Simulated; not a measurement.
# Te4Pt3: Cl on a Te site

Aim: put Cl on a Te site into a supercell of Te4Pt3 (R-3m host), relax it, and see where its spin, its levels and any extra charge sit.

Program: an electronic-structure code. Level of theory: DFT PBE, scalar-relativistic, plane waves, PAW. These are calculated values, not measurements.

## 1. The structure to begin with

It takes space group R-3m (No. 166, trigonal). Conventional cell: a = 3.988 Å, b = 3.988 Å, c = 35.390 Å, α = 90.00°, β = 90.00°, γ = 120.00°. Te (site symmetry 3m) is surrounded by 3 Pt at 2.64 Å. Te (site symmetry 3m) is surrounded by 3 Pt at 2.67 Å. Pt (site symmetry -3m) has 6 Te at 2.67 Å in its first shell of neighbours. Pt (site symmetry 3m) is surrounded by 3 Te at 2.64 Å and 3 Pt at 2.73 Å.

As a file:

```cif
data_structure
_symmetry_space_group_name_H-M 'P 1'
_symmetry_Int_Tables_number 1
_cell_length_a 6.9074
_cell_length_b 11.9640
_cell_length_c 12.0193
_cell_angle_alpha 90.000
_cell_angle_beta 101.044
_cell_angle_gamma 90.000
_cell_volume 974.88
loop_
_atom_site_label
_atom_site_type_symbol
_atom_site_fract_x
_atom_site_fract_y
_atom_site_fract_z
_atom_site_occupancy
Te1 Te 0.55700 0.66667 0.67100 1
Te2 Te 0.05700 0.83333 0.67100 1
Te3 Te 0.55700 0.33333 0.67100 1
Te4 Te 0.05700 0.50000 0.67100 1
Te5 Te 0.55700 0.00000 0.67100 1
Te6 Te 0.05700 0.16667 0.67100 1
Te7 Te 0.44300 0.66667 0.32900 1
Te8 Te 0.94300 0.83333 0.32900 1
Te9 Te 0.44300 0.33333 0.32900 1
Te10 Te 0.94300 0.50000 0.32900 1
Te11 Te 0.44300 0.00000 0.32900 1
Te12 Te 0.94300 0.16667 0.32900 1
Te13 Te 0.70500 0.66667 0.11500 1
Te14 Te 0.20500 0.83333 0.11500 1
Te15 Te 0.70500 0.33333 0.11500 1
Te16 Te 0.20500 0.50000 0.11500 1
Te17 Te 0.70500 0.00000 0.11500 1
Te18 Te 0.20500 0.16667 0.11500 1
Te19 Te 0.29500 0.66667 0.88500 1
Te20 Te 0.79500 0.83333 0.88500 1
Te21 Te 0.29500 0.33333 0.88500 1
Te22 Te 0.79500 0.50000 0.88500 1
Te23 Te 0.29500 0.00000 0.88500 1
Te24 Te 0.79500 0.16667 0.88500 1
Pt1 Pt 0.00000 0.66667 0.00000 1
Pt2 Pt 0.50000 0.83333 0.00000 1
Pt3 Pt 0.00000 0.33333 0.00000 1
Pt4 Pt 0.50000 0.50000 0.00000 1
Pt5 Pt 0.00000 0.00000 0.00000 1
Pt6 Pt 0.50000 0.16667 0.00000 1
Pt7 Pt 0.85400 0.66667 0.56200 1
Pt8 Pt 0.35400 0.83333 0.56200 1
Pt9 Pt 0.85400 0.33333 0.56200 1
Pt10 Pt 0.35400 0.50000 0.56200 1
Pt11 Pt 0.85400 0.00000 0.56200 1
Pt12 Pt 0.35400 0.16667 0.56200 1
Pt13 Pt 0.14600 0.66667 0.43800 1
Pt14 Pt 0.64600 0.83333 0.43800 1
Pt15 Pt 0.14600 0.33333 0.43800 1
Pt16 Pt 0.64600 0.50000 0.43800 1
Pt17 Pt 0.14600 0.00000 0.43800 1
Pt18 Pt 0.64600 0.16667 0.43800 1
```

The runs take a perfect supercell of 42 atoms; the defect goes to fractional position (0.557, 0.667, 0.671).

## 2. The perfect supercell

File input.yaml:

```yaml
crystal:
  lattice:
    - [0.0, -6.907419, 1.0e-06]
    - [-11.964, 0.0, 0.0]
    - [0.0, 2.302473, -11.796667]
  atoms:
    - { symbol: Te, position: [0.557, 0.666667, 0.671] }
    - { symbol: Te, position: [0.057, 0.833333, 0.671] }
    - { symbol: Te, position: [0.557, 0.333333, 0.671] }
    - { symbol: Te, position: [0.057, 0.5, 0.671] }
    - { symbol: Te, position: [0.557, 0.0, 0.671] }
    - { symbol: Te, position: [0.057, 0.166667, 0.671] }
    - { symbol: Te, position: [0.443, 0.666667, 0.329] }
    - { symbol: Te, position: [0.943, 0.833333, 0.329] }
    - { symbol: Te, position: [0.443, 0.333333, 0.329] }
    - { symbol: Te, position: [0.943, 0.5, 0.329] }
    - { symbol: Te, position: [0.443, 0.0, 0.329] }
    - { symbol: Te, position: [0.943, 0.166667, 0.329] }
    - { symbol: Te, position: [0.705, 0.666667, 0.115] }
    - { symbol: Te, position: [0.205, 0.833333, 0.115] }
    - { symbol: Te, position: [0.705, 0.333333, 0.115] }
    - { symbol: Te, position: [0.205, 0.5, 0.115] }
    - { symbol: Te, position: [0.705, 0.0, 0.115] }
    - { symbol: Te, position: [0.205, 0.166667, 0.115] }
    - { symbol: Te, position: [0.295, 0.666667, 0.885] }
    - { symbol: Te, position: [0.795, 0.833333, 0.885] }
    - { symbol: Te, position: [0.295, 0.333333, 0.885] }
    - { symbol: Te, position: [0.795, 0.5, 0.885] }
    - { symbol: Te, position: [0.295, 0.0, 0.885] }
    - { symbol: Te, position: [0.795, 0.166667, 0.885] }
    - { symbol: Pt, position: [0.0, 0.666667, 0.0] }
    - { symbol: Pt, position: [0.5, 0.833333, 0.0] }
    - { symbol: Pt, position: [0.0, 0.333333, 0.0] }
    - { symbol: Pt, position: [0.5, 0.5, 0.0] }
    - { symbol: Pt, position: [0.0, 0.0, 0.0] }
    - { symbol: Pt, position: [0.5, 0.166667, 0.0] }
    - { symbol: Pt, position: [0.854, 0.666667, 0.562] }
    - { symbol: Pt, position: [0.354, 0.833333, 0.562] }
    - { symbol: Pt, position: [0.854, 0.333333, 0.562] }
    - { symbol: Pt, position: [0.354, 0.5, 0.562] }
    - { symbol: Pt, position: [0.854, 0.0, 0.562] }
    - { symbol: Pt, position: [0.354, 0.166667, 0.562] }
    - { symbol: Pt, position: [0.146, 0.666667, 0.438] }
    - { symbol: Pt, position: [0.646, 0.833333, 0.438] }
    - { symbol: Pt, position: [0.146, 0.333333, 0.438] }
    - { symbol: Pt, position: [0.646, 0.5, 0.438] }
    - { symbol: Pt, position: [0.146, 0.0, 0.438] }
    - { symbol: Pt, position: [0.646, 0.166667, 0.438] }
basis:
  ecutwfc: 420
  fft_grid_basis: typed
kpoints:
  mp_grid: { grid: [2, 1, 1] }
hamiltonian:
  xc: pbe
  pseudopotentials: { kind: paw }
scf:
  occupations: { method: gaussian, width: 0.05 }
output:
  forces: true
  stress: false
  eigenvalues: true
  bader: false
  write_density: true
  volumetric_format: npy
```

Command:

```
$ dft run input.yaml --threads 8 --pin off --max-ram 16384MiB --backend cpu --events-out ev --progress --plain --runs-dir out
```

The log of the run, shortened:

```text
Warning: the atoms were moved onto the symmetric positions of the space group found under crystal.symmetry.tolerance 1.0e-5 (fractional; no operation is sought that the atoms, as they stand in a round, miss by more than twice it, and no atom is moved by as much as it), and the run uses [...]
Warning: RAYON_NUM_THREADS=8 ignored (pool sized by the plan → 8); use --threads N
[...]
Pseudopotentials: kind: paw
Pseudopotential: Te, paw, valence charge 16, recommended cutoff 420 eV (normal), Te.paw
Pseudopotential: Pt, paw, valence charge 18, recommended cutoff 420 eV (normal), Pt.paw
Functional definition: PBE
[...]
Crystal: 42 atoms, lattice volume = 974.881 Å³
Basis set: ecut = 420 eV, 19017 PW (Γ), exchange–correlation on 96×160×162 points (8 copies of the dense FFT grid, shifted against one another)
[...]
SCF iter   8: F=-392947.273182 eV  HF=-392947.273182 eV  |F-HF|=2.63e-8  |Δ(HF+E_count)|=   1.12e-7  Δρ=2.24e-6  dr2=5.93e-8  ethr=1.41e-11  ⟨swp⟩=10.0  Hψ=3479  notcnv=0
[...]
SCF converged after 8 iterations
Free energy (F): -392947.273182 eV
[...]
E sigma→0 (E₀):  -392947.258547 eV
Entropy (-TS):   -0.029270 eV (-0.697 meV/atom)
Fermi energy:    14.415120 eV
[...]
--- Forces (eV/Å), atoms counted from 1 ---
  atom   1  Te     0.00000000    -0.20885409     0.54466461
  atom   2  Te    -0.00000000    -0.20885409     0.54466461
  atom   3  Te    -0.00000000    -0.20885409     0.54466461
  atom   4  Te    -0.00000000    -0.20885409     0.54466461
  atom   5  Te     0.00000000    -0.20885409     0.54466461
  atom   6  Te    -0.00000000    -0.20885409     0.54466461
  atom   7  Te     0.00000000     0.20885409    -0.54466461
  atom   8  Te    -0.00000000     0.20885409    -0.54466461
[...]
--- Band table (eV) ---
[...]
```

Wall time 11 s (8 threads of Intel Xeon Platinum 8259CL at 2.50GHz (Skylake/Cascade Lake), shared host); peak memory 3.6 GiB.

## 3. Relaxing the defect cell

Atoms within 3.2 Å of the site are nudged at random by about 0.03 Å, and the nearest get small starting moments, so that symmetry and spin can break.

input.yaml, as its differences from that of step 2:

```diff
@@ -6,3 +6,3 @@
   atoms:
-    - { symbol: Te, position: [0.557, 0.666667, 0.671] }
+    - { symbol: Cl, position: [0.5622178568, 0.6655246773, 0.6722751171], spin: 0.5 }
     - { symbol: Te, position: [0.057, 0.833333, 0.671] }
@@ -36,6 +36,6 @@
     - { symbol: Pt, position: [0.5, 0.166667, 0.0] }
-    - { symbol: Pt, position: [0.854, 0.666667, 0.562] }
-    - { symbol: Pt, position: [0.354, 0.833333, 0.562] }
+    - { symbol: Pt, position: [0.8545532889, 0.668905265, 0.5624005181], spin: 0.5 }
+    - { symbol: Pt, position: [0.3615134599, 0.8321262761, 0.5611872086], spin: 0.5 }
     - { symbol: Pt, position: [0.854, 0.333333, 0.562] }
-    - { symbol: Pt, position: [0.354, 0.5, 0.562] }
+    - { symbol: Pt, position: [0.3561825446, 0.4983851153, 0.5613633625], spin: 0.5 }
     - { symbol: Pt, position: [0.854, 0.0, 0.562] }
@@ -48,2 +48,4 @@
     - { symbol: Pt, position: [0.646, 0.166667, 0.438] }
+magnetization:
+  spin_polarized: true
 basis:
@@ -61,5 +63,10 @@
   stress: false
-  eigenvalues: true
+  eigenvalues: false
   bader: false
-  write_density: true
+  write_density: false
   volumetric_format: npy
+  populations: true
+relax:
+  adjacent_minimum: "off"
+  max_steps: 30
+  f_tol: 0.05
```

Command:

```
$ dft run input.yaml --threads 8 --pin off --max-ram 16384MiB --backend cpu --events-out ev --progress --plain --runs-dir out
```

The log of the run, shortened:

```text
settings of this run that can trade accuracy for cost: output.eigenvalues: false. Do not mix this run's numbers with those of runs without the same settings; the input reference describes each key
Warning: RAYON_NUM_THREADS=8 ignored (pool sized by the plan → 8); use --threads N
[...]
[... 1 set-up line as earlier in the session ...]
Pseudopotential: Cl, paw, valence charge 7, recommended cutoff 420 eV (normal), Cl.paw
[... 2 set-up lines as earlier in the session ...]
[...]
WARN: the starting moments were not kept: the SCF closed with an absolute magnetisation of 1.2e-3 μB, where they sum to 2 μB in size (4 sites). That is at most 0.1 of that sum. Measured as dr2_m measures the in/out step, that magnetisation stands 1.2e-8 eV from none, at or under the [...]
    29     Pt     17.7912     0.0000
    30     Pt     17.8914     0.0000
    31     Pt     17.8678     0.0000
    32     Pt     17.8876     0.0000
    33     Pt     17.8676     0.0000
    34     Pt     17.8877     0.0000
    35     Pt     17.8923     0.0000
    36     Pt     17.8497    -0.0000
    37     Pt     17.8933    -0.0000
    38     Pt     17.8547    -0.0000
    39     Pt     17.8933    -0.0000
    40     Pt     17.8546    -0.0000
    41     Pt     17.8940    -0.0000
  spilling = 0.005669 (of n_electrons = 699.000000)
settings of this run that can trade accuracy for cost: output.eigenvalues: false. Do not mix this run's numbers with those of runs without the same settings; the input reference describes each key
```

It took 2.7 min on 8 threads of Intel Xeon Platinum 8259CL at 2.50GHz (Skylake/Cascade Lake), shared host; peak memory 6 GiB.

```tsv
step	energy from step 1 (eV)	largest force component (eV/Å)
1	0.000	0.791
2	-0.243	0.592
3	-0.385	0.128
4	-0.399	0.130
5	-0.320	0.282
6	-0.410	0.048
```

(Part 1 of 4 ends here.)
